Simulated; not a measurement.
Crystal: ZrMoC2.

```
Mo Zr C
1.0
     1.60072    0.92418    5.25235
    -1.60072    0.92418    5.25235
     0.00000   -1.84835    5.25235
Mo Zr C
1 1 2
Direct
  0.00000 0.00000 0.00000
  0.50000 0.50000 0.50000
  0.74436 0.74436 0.74436
  0.25564 0.25564 0.25564
```

The cell comes from a database or a generator and needn't be the stable form of this composition.

| Quantity | Value |
| --- | --- |
| Program | unnamed code |
| Task | relaxation of cell and atoms |
| Functional | HSE06 |
| Potentials or basis | built-in PAW |
| Cutoff | 420 eV (not typed: the program's choice for these potentials) |
| k mesh | 6 × 6 × 6 |
| Occupations | fermi-dirac, width 0.05 eV |
| Spin | no spin polarisation |

At the start: volume 11.66 Å³/atom.

Q: How do energy, volume and symmetry change on relaxing?

A: It ends after 7 steps and the volume is 11.27 Å³/atom (-3.3 %); space group R-3m (No. 166, to 0.05 Å).

Step by step:
| step | energy change (eV) | largest force (eV/Å) | volume (Å³) |
| --- | --- | --- | --- |
| 1 | 0.0000 | 0.1787 | 46.62 |
| 2 | -0.0221 | 0.3025 | 44.02 |
| 3 | -0.0494 | 0.0065 | 45.13 |
| 4 | -0.0501 | 0.0386 | 45.09 |
| 5 | -0.0502 | 0.0108 | 45.10 |
| 6 | -0.0502 | 0.0000 | 45.09 |
| 7 | -0.0486 | 0.0002 | 45.09 |

Final structure:
```
Mo Zr C
1.0
     1.58225    0.91351    5.19923
    -1.58225    0.91351    5.19923
     0.00000   -1.82702    5.19923
Mo Zr C
1 1 2
Direct
  0.00000 0.00000 0.00000
  0.50000 0.50000 0.50000
  0.74492 0.74492 0.74492
  0.25508 0.25508 0.25508
```

Caveat: the k mesh is coarse (spacing up to 0.38 Å⁻¹), so the values aren't converged, least of all with exact exchange; the plane-wave basis is chosen anew once the cell has moved, so the energies of steps on either side of that aren't comparable; the PAW data sets come from PBE, with cores solved anew for the run's functional, which leaves a small shift of forces and pressure.

Run time: the HSE06 cell relaxation behind this (4 atoms in its input) took 6.4 min of wall time on one NVIDIA H100 GPU, with 2 threads of AMD EPYC 7R13 (Zen 3). The host was shared with other jobs. The program was a development build.
